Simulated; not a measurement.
# InH3+ (doublet): CAM-B3LYP, wB97M-V over a scan of the distance In1–H3, def2-SVP, part 2 of 3

The steps go on from the part before.

## (11) CAM-B3LYP, 4.482 Å

in.yaml

```yaml
crystal:
  periodic: [false, false, false]
  atoms:
    - {symbol: In, position_ang: [0.000000, -0.016980, 0.024550]}
    - {symbol: H, position_ang: [0.000000, 2.334859, -0.044438]}
    - {symbol: H, position_ang: [0.000000, -0.354102, -4.444754]}
    - {symbol: H, position_ang: [0.000000, -0.046526, 1.692672]}
basis:
  gaussian: {orbitals: def2-SVP}
total_charge: 1
magnetization: {spin_polarized: true, initial_magnetization: 1}
hamiltonian: {xc: {name: CAM-B3LYP}}
```

Command:

```sh
$ dft run in.yaml --threads 1 --pin off --events-out ev --progress --plain --max-ram 2393MiB
```

Output (excerpt; [...] marks lines left out):

```text
Functional definition: CAM-B3LYP
  name "CAM-B3LYP"
  cite "Yanai, Tew & Handy, Chem. Phys. Lett. 393, 51 (2004) doi:10.1016/j.cplett.2004.06.011"
  cite "Iikura, Tsuneda, Yanai & Hirao, J. Chem. Phys. 115, 3540 (2001) doi:10.1063/1.1383587"
  cite "Becke, Phys. Rev. A 38, 3098 (1988) doi:10.1103/PhysRevA.38.3098"
  cite "Lee, Yang & Parr, Phys. Rev. B 37, 785 (1988) doi:10.1103/PhysRevB.37.785"
[...]
492 factors; integrals over basis functions are off by at most 6.8e-4 eV
160 factors; integrals over basis functions are off by at most 9.8e-5 eV
[...]
mean field -5208.17297968 eV, -191.3968267769 hartree, gradient 5.9e-5 eV, S^2 1.532586; 6 other end points of the search recorded, 0 dependent functions left out
reference -5208.17311740 eV, -191.3968318378 hartree; 12, 11 occupied and 29, 30 virtual orbitals, 492 factors
Total energy: -5208.17311740 eV, -191.3968318378 hartree
```

It took 3.5 s on 1 thread of Intel Xeon 6975P-C, shared host.

From the report: ⟨S²⟩ of the determinant 1.533 (pure doublet: 0.75). The determinant is far from a pure spin state, so its energy mixes those of several spin states (harmless only where they are near-degenerate, as at dissociation).

From 1.669 Å: +2.783 eV.

## (12) CAM-B3LYP, 5.757 Å

in.yaml

```yaml
crystal:
  periodic: [false, false, false]
  atoms:
    - {symbol: In, position_ang: [0.000000, -0.016160, 0.035424]}
    - {symbol: H, position_ang: [0.000000, 2.335679, -0.033564]}
    - {symbol: H, position_ang: [0.000000, -0.449183, -5.705267]}
    - {symbol: H, position_ang: [0.000000, -0.045706, 1.703546]}
basis:
  gaussian: {orbitals: def2-SVP}
total_charge: 1
magnetization: {spin_polarized: true, initial_magnetization: 1}
hamiltonian: {xc: {name: CAM-B3LYP}}
```

Launched as before.

Output (excerpt; [...] marks lines left out):

```text
Functional definition: CAM-B3LYP
  name "CAM-B3LYP"
  cite "Yanai, Tew & Handy, Chem. Phys. Lett. 393, 51 (2004) doi:10.1016/j.cplett.2004.06.011"
  cite "Iikura, Tsuneda, Yanai & Hirao, J. Chem. Phys. 115, 3540 (2001) doi:10.1063/1.1383587"
  cite "Becke, Phys. Rev. A 38, 3098 (1988) doi:10.1103/PhysRevA.38.3098"
  cite "Lee, Yang & Parr, Phys. Rev. B 37, 785 (1988) doi:10.1103/PhysRevB.37.785"
[...]
492 factors; integrals over basis functions are off by at most 6.8e-4 eV
160 factors; integrals over basis functions are off by at most 1.4e-4 eV
[...]
mean field -5208.15341475 eV, -191.3961077788 hartree, gradient 1.5e-5 eV, S^2 1.538644; 6 other end points of the search recorded, 0 dependent functions left out
reference -5208.15356144 eV, -191.3961131698 hartree; 12, 11 occupied and 29, 30 virtual orbitals, 492 factors
Total energy: -5208.15356144 eV, -191.3961131698 hartree
```

It took 3.4 s on 1 thread of Intel Xeon 6975P-C, shared host.

From the report: ⟨S²⟩ of the determinant 1.539 (pure doublet: 0.75). The determinant is far from a pure spin state, so its energy mixes those of several spin states (harmless only where they are near-degenerate, as at dissociation).

From 1.669 Å: +2.802 eV.

## (13) wB97M-V, 1.318 Å

in.yaml

```yaml
crystal:
  periodic: [false, false, false]
  atoms:
    - {symbol: In, position_ang: [0.000000, -0.019015, -0.002437]}
    - {symbol: H, position_ang: [0.000000, 2.332824, -0.071425]}
    - {symbol: H, position_ang: [0.000000, -0.118151, -1.316703]}
    - {symbol: H, position_ang: [0.000000, -0.048561, 1.665685]}
basis:
  gaussian: {orbitals: def2-SVP}
total_charge: 1
magnetization: {spin_polarized: true, initial_magnetization: 1}
hamiltonian: {xc: {name: wB97M-V}}
output: {orbitals: {seedname: orbitals}}
```

Launched as before.

Output (excerpt; [...] marks lines left out):

```text
Functional definition: wB97M-V
  name "wB97M-V"
  cite "Mardirossian & Head-Gordon, J. Chem. Phys. 144, 214110 (2016) doi:10.1063/1.4952647"
  cite "Becke, J. Chem. Phys. 107, 8554 (1997) doi:10.1063/1.475007"
  cite "Vydrov & Van Voorhis, J. Chem. Phys. 133, 244103 (2010) doi:10.1063/1.3521275"
  # Of w^i u^j: cxij and so on, Table III.
[...]
  gx(w, u) = 1 - cx + cx01*u + cx10*w
[...]
492 factors; integrals over basis functions are off by at most 6.8e-4 eV
145 factors; integrals over basis functions are off by at most 1.3e-5 eV
[...]
mean field -5208.24228924 eV, -191.3993738561 hartree, gradient 2.0e-5 eV, S^2 0.751267; 0 other end points of the search recorded, 0 dependent functions left out
reference -5208.24233888 eV, -191.3993756805 hartree; 12, 11 occupied and 29, 30 virtual orbitals, 492 factors
Total energy: -5208.24233888 eV, -191.3993756805 hartree
```

It took 4.6 s on 1 thread of Intel Xeon 6975P-C, shared host.

From the report: ⟨S²⟩ of the determinant 0.751 (pure doublet: 0.75).

## (14) wB97M-V, 1.473 Å

in.yaml

```yaml
crystal:
  periodic: [false, false, false]
  atoms:
    - {symbol: In, position_ang: [0.000000, -0.018916, -0.001115]}
    - {symbol: H, position_ang: [0.000000, 2.332923, -0.070103]}
    - {symbol: H, position_ang: [0.000000, -0.129710, -1.469942]}
    - {symbol: H, position_ang: [0.000000, -0.048462, 1.667007]}
basis:
  gaussian: {orbitals: def2-SVP}
total_charge: 1
magnetization: {spin_polarized: true, initial_magnetization: 1}
hamiltonian: {xc: {name: wB97M-V}}
output: {forces: true, orbitals: {seedname: orbitals}}
```

Launched as before.

Output:

```text
Functional definition: wB97M-V
  name "wB97M-V"
  cite "Mardirossian & Head-Gordon, J. Chem. Phys. 144, 214110 (2016) doi:10.1063/1.4952647"
  cite "Becke, J. Chem. Phys. 107, 8554 (1997) doi:10.1063/1.475007"
  cite "Vydrov & Van Voorhis, J. Chem. Phys. 133, 244103 (2010) doi:10.1063/1.3521275"
  # Of w^i u^j: cxij and so on, Table III.
  parameter omega = 0.3/bohr
  parameter cx = 0.15
  parameter cx01 = 1.007
  parameter cx10 = 0.259
  parameter css00 = 0.443
  parameter css04 = -1.437
  parameter css10 = -4.535
  parameter css20 = -3.390
  parameter css43 = 4.278
  parameter cos00 = 1.000
  parameter cos10 = 1.358
  parameter cos20 = 2.924
  parameter cos21 = -8.812
  parameter cos60 = -1.390
  parameter cos61 = 9.142
  parameter b = 6.0
  parameter c = 0.01
  gx(w, u) = 1 - cx + cx01*u + cx10*w
  gss(w, u) = css00 + css04*u^4 + css10*w + css20*w^2 + css43*w^4*u^3
  gos(w, u) = cos00 + cos10*w + (cos20 + cos21*u)*w^2 + (cos60 + cos61*u)*w^6
  exchange = spin_sum(e_x_unif_sr(omega)*gx(b97_w, b97_u_x)) + cx*exact_x_sr(omega) + exact_x_lr(omega)
  correlation = spin_sum(e_c_pw_mod_same_spin*gss(b97_w, b97_u_same))
      + integral(e_c_pw_mod_opposite_spin*gos(b97_w_opposite, b97_u_opposite)) + vv10(b, c)
492 factors; integrals over basis functions are off by at most 6.8e-4 eV
145 factors; integrals over basis functions are off by at most 1.3e-5 eV
mean field evaluation 1: about -5208.9389 eV, gradient 6.1e0 eV
mean field evaluation 2: about -5209.3371 eV, gradient 1.3e0 eV
mean field evaluation 4: about -5209.3780 eV, gradient 5.6e-1 eV
mean field evaluation 8: about -5209.3843 eV, gradient 1.4e-2 eV
mean field evaluation 16: about -5209.3843 eV, gradient 2.0e-5 eV
mean field -5209.38432624 eV, -191.4413429417 hartree, gradient 2.0e-5 eV, S^2 0.751291; 0 other end points of the search recorded, 0 dependent functions left out
the calculation of the forces begins
reference -5209.38437548 eV, -191.4413447513 hartree; 12, 11 occupied and 29, 30 virtual orbitals, 492 factors
Total energy: -5209.38437548 eV, -191.4413447513 hartree
Atom 0 at     0.000000    -0.018916    -0.001115 Å, force     0.000000     0.231259     4.356823 eV/Å
Atom 1 at     0.000000     2.332923    -0.070103 Å, force     0.000000     0.080812     0.012379 eV/Å
Atom 2 at     0.000000    -0.129710    -1.469942 Å, force    -0.000000    -0.329781    -4.309674 eV/Å
Atom 3 at     0.000000    -0.048462     1.667007 Å, force    -0.000000     0.017709    -0.059528 eV/Å
Dipole moment:     0.000000     0.189088    -0.025957 e Å
```

It took 3.4 s on 1 thread of Intel Xeon 6975P-C, shared host.

From the report: ⟨S²⟩ of the determinant 0.751 (pure doublet: 0.75).

## (15) wB97M-V, 1.669 Å

in.yaml

```yaml
crystal:
  periodic: [false, false, false]
  atoms:
    - {symbol: In, position_ang: [0.000000, -0.018790, 0.000553]}
    - {symbol: H, position_ang: [0.000000, 2.333049, -0.068435]}
    - {symbol: H, position_ang: [0.000000, -0.144290, -1.663229]}
    - {symbol: H, position_ang: [0.000000, -0.048336, 1.668675]}
basis:
  gaussian: {orbitals: def2-SVP}
total_charge: 1
magnetization: {spin_polarized: true, initial_magnetization: 1}
hamiltonian: {xc: {name: wB97M-V}}
output: {orbitals: {seedname: orbitals}}
```

Launched as before.

Output (excerpt; [...] marks lines left out):

```text
Functional definition: wB97M-V
  name "wB97M-V"
  cite "Mardirossian & Head-Gordon, J. Chem. Phys. 144, 214110 (2016) doi:10.1063/1.4952647"
  cite "Becke, J. Chem. Phys. 107, 8554 (1997) doi:10.1063/1.475007"
  cite "Vydrov & Van Voorhis, J. Chem. Phys. 133, 244103 (2010) doi:10.1063/1.3521275"
  # Of w^i u^j: cxij and so on, Table III.
[...]
  gx(w, u) = 1 - cx + cx01*u + cx10*w
[...]
492 factors; integrals over basis functions are off by at most 6.8e-4 eV
146 factors; integrals over basis functions are off by at most 1.3e-5 eV
[...]
mean field -5209.75461803 eV, -191.4549509142 hartree, gradient 3.1e-5 eV, S^2 0.751394; 0 other end points of the search recorded, 0 dependent functions left out
reference -5209.75466668 eV, -191.4549527018 hartree; 12, 11 occupied and 29, 30 virtual orbitals, 492 factors
Total energy: -5209.75466668 eV, -191.4549527018 hartree
```

Wall time 2.9 s (1 thread of Intel Xeon 6975P-C, shared host).

From the report: ⟨S²⟩ of the determinant 0.751 (pure doublet: 0.75).

## (16) wB97M-V, 1.815 Å

in.yaml

```yaml
crystal:
  periodic: [false, false, false]
  atoms:
    - {symbol: In, position_ang: [0.000000, -0.018696, 0.001802]}
    - {symbol: H, position_ang: [0.000000, 2.333143, -0.067186]}
    - {symbol: H, position_ang: [0.000000, -0.155214, -1.808056]}
    - {symbol: H, position_ang: [0.000000, -0.048242, 1.669924]}
basis:
  gaussian: {orbitals: def2-SVP}
total_charge: 1
magnetization: {spin_polarized: true, initial_magnetization: 1}
hamiltonian: {xc: {name: wB97M-V}}
output: {forces: true, orbitals: {seedname: orbitals}}
```

Launched as before.

Output:

```text
Functional definition: wB97M-V
  name "wB97M-V"
  cite "Mardirossian & Head-Gordon, J. Chem. Phys. 144, 214110 (2016) doi:10.1063/1.4952647"
  cite "Becke, J. Chem. Phys. 107, 8554 (1997) doi:10.1063/1.475007"
  cite "Vydrov & Van Voorhis, J. Chem. Phys. 133, 244103 (2010) doi:10.1063/1.3521275"
  # Of w^i u^j: cxij and so on, Table III.
  parameter omega = 0.3/bohr
  parameter cx = 0.15
  parameter cx01 = 1.007
  parameter cx10 = 0.259
  parameter css00 = 0.443
  parameter css04 = -1.437
  parameter css10 = -4.535
  parameter css20 = -3.390
  parameter css43 = 4.278
  parameter cos00 = 1.000
  parameter cos10 = 1.358
  parameter cos20 = 2.924
  parameter cos21 = -8.812
  parameter cos60 = -1.390
  parameter cos61 = 9.142
  parameter b = 6.0
  parameter c = 0.01
  gx(w, u) = 1 - cx + cx01*u + cx10*w
  gss(w, u) = css00 + css04*u^4 + css10*w + css20*w^2 + css43*w^4*u^3
  gos(w, u) = cos00 + cos10*w + (cos20 + cos21*u)*w^2 + (cos60 + cos61*u)*w^6
  exchange = spin_sum(e_x_unif_sr(omega)*gx(b97_w, b97_u_x)) + cx*exact_x_sr(omega) + exact_x_lr(omega)
  correlation = spin_sum(e_c_pw_mod_same_spin*gss(b97_w, b97_u_same))
      + integral(e_c_pw_mod_opposite_spin*gos(b97_w_opposite, b97_u_opposite)) + vv10(b, c)
492 factors; integrals over basis functions are off by at most 6.8e-4 eV
146 factors; integrals over basis functions are off by at most 1.3e-5 eV
mean field evaluation 1: about -5209.1852 eV, gradient 5.6e0 eV
mean field evaluation 2: about -5209.5714 eV, gradient 1.5e0 eV
mean field evaluation 4: about -5209.6168 eV, gradient 6.6e-1 eV
mean field evaluation 8: about -5209.6254 eV, gradient 2.0e-2 eV
mean field evaluation 16: about -5209.6254 eV, gradient 8.5e-5 eV
mean field -5209.62543933 eV, -191.4502036844 hartree, gradient 8.5e-5 eV, S^2 0.751581; 0 other end points of the search recorded, 0 dependent functions left out
the calculation of the forces begins
reference -5209.62548760 eV, -191.4502054583 hartree; 12, 11 occupied and 29, 30 virtual orbitals, 492 factors
Total energy: -5209.62548760 eV, -191.4502054583 hartree
Atom 0 at     0.000000    -0.018696     0.001802 Å, force    -0.000000    -0.119136    -1.672026 eV/Å
Atom 1 at     0.000000     2.333143    -0.067186 Å, force     0.000000     0.037347    -0.014175 eV/Å
Atom 2 at     0.000000    -0.155214    -1.808056 Å, force    -0.000000     0.111968     1.611759 eV/Å
Atom 3 at     0.000000    -0.048242     1.669924 Å, force     0.000000    -0.030179     0.074443 eV/Å
Dipole moment:     0.000000     0.189636     0.003480 e Å
```

It took 3.6 s on 1 thread of Intel Xeon 6975P-C, shared host.

From the report: ⟨S²⟩ of the determinant 0.752 (pure doublet: 0.75).

From 1.669 Å: +0.129 eV.

## (17) wB97M-V, 2.011 Å

in.yaml

```yaml
crystal:
  periodic: [false, false, false]
  atoms:
    - {symbol: In, position_ang: [0.000000, -0.018570, 0.003474]}
    - {symbol: H, position_ang: [0.000000, 2.333269, -0.065514]}
    - {symbol: H, position_ang: [0.000000, -0.169831, -2.001829]}
    - {symbol: H, position_ang: [0.000000, -0.048116, 1.671596]}
basis:
  gaussian: {orbitals: def2-SVP}
total_charge: 1
magnetization: {spin_polarized: true, initial_magnetization: 1}
hamiltonian: {xc: {name: wB97M-V}}
output: {forces: true, orbitals: {seedname: orbitals}}
```

Same command.

Output:

```text
Functional definition: wB97M-V
  name "wB97M-V"
  cite "Mardirossian & Head-Gordon, J. Chem. Phys. 144, 214110 (2016) doi:10.1063/1.4952647"
  cite "Becke, J. Chem. Phys. 107, 8554 (1997) doi:10.1063/1.475007"
  cite "Vydrov & Van Voorhis, J. Chem. Phys. 133, 244103 (2010) doi:10.1063/1.3521275"
  # Of w^i u^j: cxij and so on, Table III.
  parameter omega = 0.3/bohr
  parameter cx = 0.15
  parameter cx01 = 1.007
  parameter cx10 = 0.259
  parameter css00 = 0.443
  parameter css04 = -1.437
  parameter css10 = -4.535
  parameter css20 = -3.390
  parameter css43 = 4.278
  parameter cos00 = 1.000
  parameter cos10 = 1.358
  parameter cos20 = 2.924
  parameter cos21 = -8.812
  parameter cos60 = -1.390
  parameter cos61 = 9.142
  parameter b = 6.0
  parameter c = 0.01
  gx(w, u) = 1 - cx + cx01*u + cx10*w
  gss(w, u) = css00 + css04*u^4 + css10*w + css20*w^2 + css43*w^4*u^3
  gos(w, u) = cos00 + cos10*w + (cos20 + cos21*u)*w^2 + (cos60 + cos61*u)*w^6
  exchange = spin_sum(e_x_unif_sr(omega)*gx(b97_w, b97_u_x)) + cx*exact_x_sr(omega) + exact_x_lr(omega)
  correlation = spin_sum(e_c_pw_mod_same_spin*gss(b97_w, b97_u_same))
      + integral(e_c_pw_mod_opposite_spin*gos(b97_w_opposite, b97_u_opposite)) + vv10(b, c)
492 factors; integrals over basis functions are off by at most 6.8e-4 eV
146 factors; integrals over basis functions are off by at most 1.3e-5 eV
mean field evaluation 1: about -5208.7367 eV, gradient 5.4e0 eV
mean field evaluation 2: about -5209.1251 eV, gradient 1.6e0 eV
mean field evaluation 4: about -5209.1703 eV, gradient 7.3e-1 eV
mean field evaluation 8: about -5209.1897 eV, gradient 9.5e-2 eV
mean field evaluation 16: about -5209.1903 eV, gradient 1.1e-3 eV
mean field -5209.19026345 eV, -191.4342112659 hartree, gradient 6.7e-5 eV, S^2 0.752366; 0 other end points of the search recorded, 0 dependent functions left out
the calculation of the forces begins
reference -5209.19031159 eV, -191.4342130350 hartree; 12, 11 occupied and 29, 30 virtual orbitals, 492 factors
Total energy: -5209.19031159 eV, -191.4342130350 hartree
Atom 0 at     0.000000    -0.018570     0.003474 Å, force    -0.000000    -0.142643    -2.781951 eV/Å
Atom 1 at     0.000000     2.333269    -0.065514 Å, force     0.000000     0.004885    -0.035175 eV/Å
Atom 2 at     0.000000    -0.169831    -2.001829 Å, force    -0.000000     0.195643     2.655945 eV/Å
Atom 3 at     0.000000    -0.048116     1.671596 Å, force     0.000000    -0.057885     0.161181 eV/Å
Dipole moment:     0.000000     0.187335     0.004709 e Å
```

It took 3.5 s on 1 thread of Intel Xeon 6975P-C, shared host.

From the report: ⟨S²⟩ of the determinant 0.752 (pure doublet: 0.75).

From 1.669 Å: +0.564 eV.

(Continued in part 3 of 3.)
